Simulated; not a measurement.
# GaGeO (quartet): from a generated start to a stationary point

Aim: relax a generated start of GaGeO (quartet) and see which bonds hold.

Program: an electronic-structure code, Gaussian basis. Level of theory: UKS PBE0/def2-TZVP. These are calculated values, not measurements.

## 1. The system as given

3 atoms, charge 0, spin multiplicity 4.

Atoms are counted from 1 here; the program's logs count them from 0.

Bond lengths: Ga1–O2 1.674 Å, O2–Ge3 2.038 Å. Angles: Ga1–O2–Ge3 180.0°.

As a file:

```xyz
3

Ga    0.0000    0.0000   -1.7949
O     0.0000    0.0000   -0.1213
Ge    0.0000    0.0000    1.9162
```

The start was built by rule and, where that kept it together, relaxed with GFN2-xTB. Sticks and bond lists go by distance. No spin-orbit coupling is included. 

## 2. Relaxation

File in.yaml:

```yaml
crystal:
  periodic: [false, false, false]
  atoms:
    - {symbol: Ga, position_ang: [0.000000, 0.000000, -1.794949]}
    - {symbol: O, position_ang: [0.000000, 0.000000, -0.121281]}
    - {symbol: Ge, position_ang: [0.000000, 0.000000, 1.916231]}
basis:
  gaussian: {orbitals: def2-TZVP}
magnetization: {spin_polarized: true, initial_magnetization: 3}
hamiltonian: {xc: pbe0}
relax: {f_tol: 0.004, max_steps: 80}
```

The run is started by

```bash
dft run in.yaml --threads 1 --pin off --events-out ev --progress --plain --max-ram 2176MiB
```

Standard output (excerpt; [...] marks lines left out):

```text
Functional definition: PBE0
  name "PBE0"
  cite "Adamo & Barone, J. Chem. Phys. 110, 6158 (1999) doi:10.1063/1.478522"
  cite "Perdew, Burke & Ernzerhof, Phys. Rev. Lett. 77, 3865 (1996) doi:10.1103/PhysRevLett.77.3865"
  parent pbe
[...]
885 factors; integrals over basis functions are off by at most 3.8e-4 eV
[...]
mean field -110924.89231932 eV, -4076.4146051426 hartree, gradient 2.0e-5 eV, S^2 3.758797; 3 other end points of the search recorded, 0 dependent functions left out
[...]
reference -110924.89234573 eV, -4076.4146061132 hartree; 37, 34 occupied and 90, 93 virtual orbitals, 885 factors
relax step   1: F+E_penalty+E_count = -110924.89231932 eV  Δ(F+E_penalty+E_count) = +0.000e0 eV  max|allowed force component| = 2.171e0 eV/Å  Δτ_max = 0.0000 Å  (76 SCF iters, accepted)
[...]
relax step   5: F+E_penalty+E_count = -110925.03796223 eV  Δ(F+E_penalty+E_count) = +1.364e-6 eV  max|allowed force component| = 2.041e-2 eV/Å  Δτ_max = 0.0020 Å  (41 SCF iters, rejected (line search))
[...]
relax step   6: F+E_penalty+E_count = -110925.03797914 eV  Δ(F+E_penalty+E_count) = -1.555e-5 eV  max|allowed force component| = 8.863e-5 eV/Å  Δτ_max = 0.0010 Å  (42 SCF iters, accepted)
885 factors; integrals over basis functions are off by at most 4.2e-4 eV
[...]
mean field -110925.03797914 eV, -4076.4199580423 hartree, gradient 2.3e-5 eV, S^2 3.757578; 4 other end points of the search recorded, 0 dependent functions left out
[...]
reference -110925.03800502 eV, -4076.4199589934 hartree; 37, 34 occupied and 90, 93 virtual orbitals, 885 factors
Total energy: -110925.03800502 eV, -4076.4199589934 hartree
Atom 0 at     0.000000    -0.000000    -1.778680 Å, force     0.000000    -0.000000    -0.000051 eV/Å
Atom 1 at    -0.000000     0.000000    -0.037849 Å, force    -0.000000     0.000000    -0.000038 eV/Å
Atom 2 at     0.000000    -0.000000     1.816530 Å, force     0.000000    -0.000000     0.000089 eV/Å
Dipole moment:     0.000000     0.000000    -0.938887 e Å
```

It took 85 s on 1 thread of Arm Neoverse V2, shared host; peak memory 0.36 GiB.

Step by step:

```
step  energy from step 1 (eV)  largest force component (eV/Å)
   1                   0.0000                          2.1712
   2                  -0.0659                          1.6130
   3                  -0.1405                          0.4950
   4                  -0.1456                          0.0187
   5                  -0.1456                          0.0204
   6                  -0.1457                          0.0001
```

Close pairs (by a distance rule), those that changed most:

```
  bond  before (Å)  after (Å)  change (Å)
O2–Ge3       2.038      1.854      -0.183
Ga1–O2       1.674      1.741      +0.067
```

Mulliken charges at the end point, from the report:

```
atom  value (e)
 Ga1       0.41
  O2      -0.35
 Ge3      -0.06
```

At the end: Bond lengths: Ga1–O2 1.741 Å, O2–Ge3 1.854 Å. Angles: Ga1–O2–Ge3 180.0°.

## 3. Results

```
                  quantity            value
                     steps                6
             energy gained         0.146 eV
shift from the start (rms)          0.076 Å
              total energy  -110925.0380 eV
             dipole moment           4.51 D
                      ⟨S²⟩            3.758
```

In words: The bonds of the start are those of the end. O2–Ge3 went from 2.038 to 1.854 Å. No vibrations were run, so this is a stationary point, not a proven minimum, and this spin need not be the ground state's.
